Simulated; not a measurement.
**Be2B: stress in a strained cell**

Aim: deform Be2B (equal xx and yy strain of +2 %) and compute stress, forces and field gradients with LAPW, PAW and all-electron datasets made for the crystal.

Program: an electronic-structure code. Level of theory: DFT PBEsol, scalar-relativistic. These are calculated values, not measurements.

### Step 1. The system as given

The structure is cubic, space group Fm-3m (No. 225). Conventional cell: a = 4.670 Å, b = 4.670 Å, c = 4.670 Å, α = 90.00°, β = 90.00°, γ = 90.00°. Be (site symmetry -43m) is surrounded by 4 B at 2.02 Å. Around B (site symmetry m-3m) lie 8 Be at 2.02 Å.

Coordinates:

```cif
data_structure
_symmetry_space_group_name_H-M 'P 1'
_symmetry_Int_Tables_number 1
_cell_length_a 3.3022
_cell_length_b 3.3022
_cell_length_c 3.3022
_cell_angle_alpha 60.000
_cell_angle_beta 60.000
_cell_angle_gamma 60.000
_cell_volume 25.46
loop_
_atom_site_label
_atom_site_type_symbol
_atom_site_fract_x
_atom_site_fract_y
_atom_site_fract_z
_atom_site_occupancy
Be1 Be 0.25000 0.25000 0.25000 1
Be2 Be 0.75000 0.75000 0.75000 1
B1 B 0.00000 0.00000 0.00000 1
```

Atoms are numbered in the order of the input: Be1, Be2, B3.

### Step 2. After the deformation

Space group Fm-3m before, I4/mmm after.

### Step 3. LAPW, all electrons

input.yaml

```yaml
crystal:
  lattice:
    - [0.0, 2.3817, 2.335]
    - [2.3817, 0.0, 2.335]
    - [2.3817, 2.3817, 0.0]
  atoms:
    - { symbol: Be, position: [0.25, 0.25, 0.25] }
    - { symbol: Be, position: [0.75, 0.75, 0.75] }
    - { symbol: B, position: [0.0, 0.0, 0.0] }
kpoints:
  mp_grid: { grid: [12, 12, 12] }
  band_path:
    path:
      - [0.0, 0.0, 0.0]
      - [0.0, 0.5, 0.5]
      - [0.25, 0.75, 0.5]
      - [0.0, 0.5, 0.0]
      - [0.0, 0.0, 0.0]
      - [0.5, 0.5, 0.0]
      - [0.38005, 0.61995, 0.0]
      - [-0.38005, 0.38005, 0.0]
      - [0.0, 0.0, 0.0]
    npoints: 5
scf:
  occupations: { method: fermi_dirac, width: 0.03 }
hamiltonian:
  xc: pbesol
  pseudopotentials: { kind: all_electron, lapw: { basis_error: 0.001 } }
output:
  forces: true
  stress: true
  eigenvalues: true
```

The run is started by

```bash
$ dft run input.yaml --threads 1 --pin off --max-ram 4096MiB --backend cpu --events-out ev --progress --plain --runs-dir out
```

The log of the run, shortened:

```text
LAPW: plane waves up to 7.586 Å⁻¹, error target 1.0e-3 eV per atom; small_component_spin mean_spin; Be in spheres of 0.961 Å, 4 of its electrons in bands, Dirac shells []; B in spheres of 1.088 Å, 5 of its electrons in bands, Dirac shells []
[...]
Pseudopotentials: kind: all_electron
Pseudopotential: Be, LAPW, valence charge 4, Koelling and Harmon's equation, gaussian nucleus
Pseudopotential: B, LAPW, valence charge 5, Koelling and Harmon's equation, gaussian nucleus
Functional definition: PBEsol
[...]
Crystal: 3 atoms, lattice volume = 26.491 Å³
Basis set: ecut = 219.27719341093757 eV, 181 PW (Γ), exchange–correlation at level 2
Bands: 11, of which v1, the nominal top of the filled ones, is band 7 counted from 1 (6 counted from 0)
Symmetry: 16 space group operations
Space group: I4/mmm (ITA 139), of the structure as read, at distance tolerance 3.0e-5 Å
k-points: 163 of 1728
[...]
SCF iter   1: F=—  HF=-1471.985375 eV  |F-HF|=—  |Δ(HF+E_count)|=         —  Δρ=4.42e-2  dr2=7.88e-1  ethr=6.07e-3  ⟨swp⟩=2.0  Hψ=14063  notcnv=0
[...]
the basis was enlarged: its passes take 69.6 KiB over the memory plan, 1 of 1 planned eigensolver slots
[...]
SCF iter   6: F=-1471.660406 eV  HF=-1471.660406 eV  |F-HF|=3.39e-9  |Δ(HF+E_count)|=   6.61e-8  Δρ=3.21e-6  dr2=2.76e-9  ethr=4.65e-9  ⟨swp⟩=2.6  Hψ=4777  notcnv=0  defer=1
[...]
NSCF: frozen V_eff on 41 k-points
SCF converged after 6 iterations
Free energy (F): -1471.660406 eV
[...]
E sigma→0 (E₀):  -1471.659183 eV
Entropy (-TS):   -0.002447 eV (-0.816 meV/atom)
Fermi energy:    6.325131 eV
[...]
--- Forces (eV/Å), atoms counted from 1 ---
  atom   1  Be    -0.00000000    -0.00000000     0.00000000
  atom   2  Be    -0.00000000    -0.00000000     0.00000000
  atom   3  B     -0.00000000     0.00000000     0.00000000
[...]
--- Stress (GPa, compression-positive) ---
      -15.372481       0.000000       0.000000
        0.000000     -15.372481       0.000000
        0.000000       0.000000     -11.684385
  P = ⅓ Tr σ = -14.1431 GPa (-141.431 kbar)
--- Band table (eV; the first three rows and the last of 163) ---
  k-point 0: bands = ["-164.8538", "-91.9189", "-91.9064", "-4.4707", "8.8566", "8.8566", "9.0119", "10.3865", "10.6191", "10.6191", "15.8961"]
[...]
```

Run time: 9.6 s. Hardware: 1 thread of Arm Neoverse V2, shared host; peak memory 0.32 GiB.

Read from it: pressure -14.14 GPa; no gap.

### Step 4. Frozen-core PAW

input.yaml

```yaml
crystal:
  lattice:
    - [0.0, 2.3817, 2.335]
    - [2.3817, 0.0, 2.335]
    - [2.3817, 2.3817, 0.0]
  atoms:
    - { symbol: Be, position: [0.25, 0.25, 0.25] }
    - { symbol: Be, position: [0.75, 0.75, 0.75] }
    - { symbol: B, position: [0.0, 0.0, 0.0] }
kpoints:
  mp_grid: { grid: [12, 12, 12] }
scf:
  occupations: { method: fermi_dirac, width: 0.03 }
hamiltonian:
  xc: pbesol
  pseudopotentials: { kind: paw }
output:
  forces: true
  stress: true
  eigenvalues: true
  efg: { contact_densities: true }
```

The run is started by

```bash
$ dft run input.yaml --threads 1 --pin off --max-ram 4096MiB --backend cpu --events-out ev --progress --plain --runs-dir out
```

The log of the run, shortened:

```text
[...]
Pseudopotentials: kind: paw
Pseudopotential: Be, paw, valence charge 2, recommended cutoff 420 eV (normal)
Pseudopotential: B, paw, valence charge 3, recommended cutoff 420 eV (normal)
[... 1 set-up line as earlier in the session ...]
[...]
Crystal: 3 atoms, lattice volume = 26.491 Å³
Basis set: ecut = 420 eV, 531 PW (Γ), exchange–correlation on 48×48×48 points (8 copies of the dense FFT grid, shifted against one another)
Bands: 8, of which v1, the nominal top of the filled ones, is band 4 counted from 1 (3 counted from 0)
[... 2 set-up lines as earlier in the session ...]
k-points: 163 of 1728
[...]
SCF iter   1: F=—  HF=-333.074270 eV  |F-HF|=—  |Δ(HF+E_count)|=         —  Δρ=3.03e-3  dr2=3.57e-3  ethr=1.77e-3  ⟨swp⟩=5.9  Hψ=10064  notcnv=0
[...]
  atom   3  B     -0.00000000     0.00000000    -0.00000000
[...]
--- Stress (GPa, compression-positive) ---
      -15.321348       0.000000       0.000000
        0.000000     -15.321348       0.000000
        0.000000       0.000000     -11.631852
  P = ⅓ Tr σ = -14.0915 GPa (-140.915 kbar)
--- PAW observables at the nuclei: V_zz in 10²¹ V/m², potentials from the cell's mean, atoms counted from 1 ---
  atom   1  Be V_zz =    -0.001357   η = 0.0000   by run symmetry: allowed
            electrostatic potential = -241.158529 V   contact ρ = 235.785426 e/Å³
  atom   2  Be V_zz =    -0.001357   η = 0.0000   by run symmetry: allowed
            electrostatic potential = -241.158529 V   contact ρ = 235.785426 e/Å³
  atom   3  B  V_zz =    +0.059455   η = 0.0000   by run symmetry: allowed
            electrostatic potential = -322.837471 V   contact ρ = 481.986551 e/Å³
--- Band table (eV; the first three rows and the last of 163) ---
  k-point 0: bands = ["-4.8532", "8.4752", "8.4752", "8.6305", "10.0038", "10.2363", "10.2363", "15.5082"]
[...]
```

Wall time 2.4 s (1 thread of Arm Neoverse V2, shared host); peak memory 0.32 GiB.

In short: pressure -14.09 GPa; no gap; Vzz Be1 0 (by symmetry or below 0.004), B3 0.06 (η = 0.00) (10²¹ V/m²).

### Step 5. Datasets made for this crystal

Changes to input.yaml since step 4:

```diff
@@ -15,3 +15,3 @@
   xc: pbesol
-  pseudopotentials: { kind: paw }
+  pseudopotentials: { kind: all_electron, datasets: crystal }
 output:
```

The run is started by

```bash
$ dft run input.yaml --threads 1 --pin off --max-ram 4096MiB --backend cpu --events-out ev --progress --plain --runs-dir out
```

The log of the run, shortened:

```text
[...]
[... 1 set-up line as earlier in the session ...]
Pseudopotential: Be, paw, valence charge 2, recommended cutoff 260 eV (normal), Koelling and Harmon's equation, gaussian nucleus
Pseudopotential: B, paw, valence charge 3, recommended cutoff 260 eV (normal), Koelling and Harmon's equation, gaussian nucleus
[... 1 set-up line as earlier in the session ...]
[...]
Crystal: 3 atoms, lattice volume = 26.491 Å³
Basis set: ecut = 260 eV, 259 PW (Γ), exchange–correlation on 36×36×36 points (8 copies of the dense FFT grid, shifted against one another)
Bands: 8, of which v1, the nominal top of the filled ones, is band 4 counted from 1 (3 counted from 0)
[... 2 set-up lines as earlier in the session ...]
k-points: 163 of 1728
[...]
  atom   2  Be     0.00000000    -0.00000000     0.00000000
  atom   3  B     -0.00000000     0.00000000     0.00000000
[...]
--- Stress (GPa, compression-positive) ---
      -15.379030       0.000000       0.000000
        0.000000     -15.379030       0.000000
        0.000000       0.000000     -11.691364
  P = ⅓ Tr σ = -14.1498 GPa (-141.498 kbar)
--- PAW observables at the nuclei: V_zz in 10²¹ V/m², potentials from the cell's mean, atoms counted from 1 ---
  atom   1  Be V_zz =    -0.001623   η = 0.0000   by run symmetry: allowed
            electrostatic potential = -240.485736 V   contact ρ = 235.818392 e/Å³
  atom   2  Be V_zz =    -0.001623   η = 0.0000   by run symmetry: allowed
            electrostatic potential = -240.485736 V   contact ρ = 235.818392 e/Å³
  atom   3  B  V_zz =    +0.060754   η = 0.0000   by run symmetry: allowed
            electrostatic potential = -322.129952 V   contact ρ = 482.013484 e/Å³
--- Band table (eV; the first three rows and the last of 163) ---
  k-point 0: bands = ["-4.4708", "8.8563", "8.8563", "9.0117", "10.3863", "10.6188"]
[...]
```

Wall time 5.2 s (1 thread of Arm Neoverse V2, shared host); peak memory 0.38 GiB.

Result: pressure -14.15 GPa; no gap; Vzz Be1 0 (by symmetry or below 0.004), B3 0.06 (η = 0.00) (10²¹ V/m²).

### Step 6. Side by side

Stress (GPa, compression positive):

```
          method      xx      yy      zz    yz    xz    xy
            LAPW  -15.37  -15.37  -11.68  0.00  0.00  0.00
             PAW  -15.32  -15.32  -11.63  0.00  0.00  0.00
crystal datasets  -15.38  -15.38  -11.69  0.00  0.00  0.00
```

| method | pressure (GPa) | Vzz B3 (10²¹ V/m²) | SCF cycles, all passes |
| --- | --- | --- | --- |
| LAPW | -14.14 | – | 6 |
| PAW | -14.09 | 0.06 | 6 |
| crystal datasets | -14.15 | 0.06 | 6 |

### Step 7. What came out

| quantity | value |
| --- | --- |
| pressure | LAPW -14.14, PAW -14.09, crystal datasets -14.15 GPa |
| largest shear or deviatoric stress (LAPW) | 2.46 GPa |

What this shows: The largest part of the stress beyond the pressure is 2.46 GPa in size, in the zz component; the atoms are carried along and not relaxed. No run of the undeformed cell stands beside it, so the pressure holds what the given cell had before the change. PAW: stress within 0.05 GPa of LAPW. Crystal datasets: stress within 0.01 GPa of LAPW.
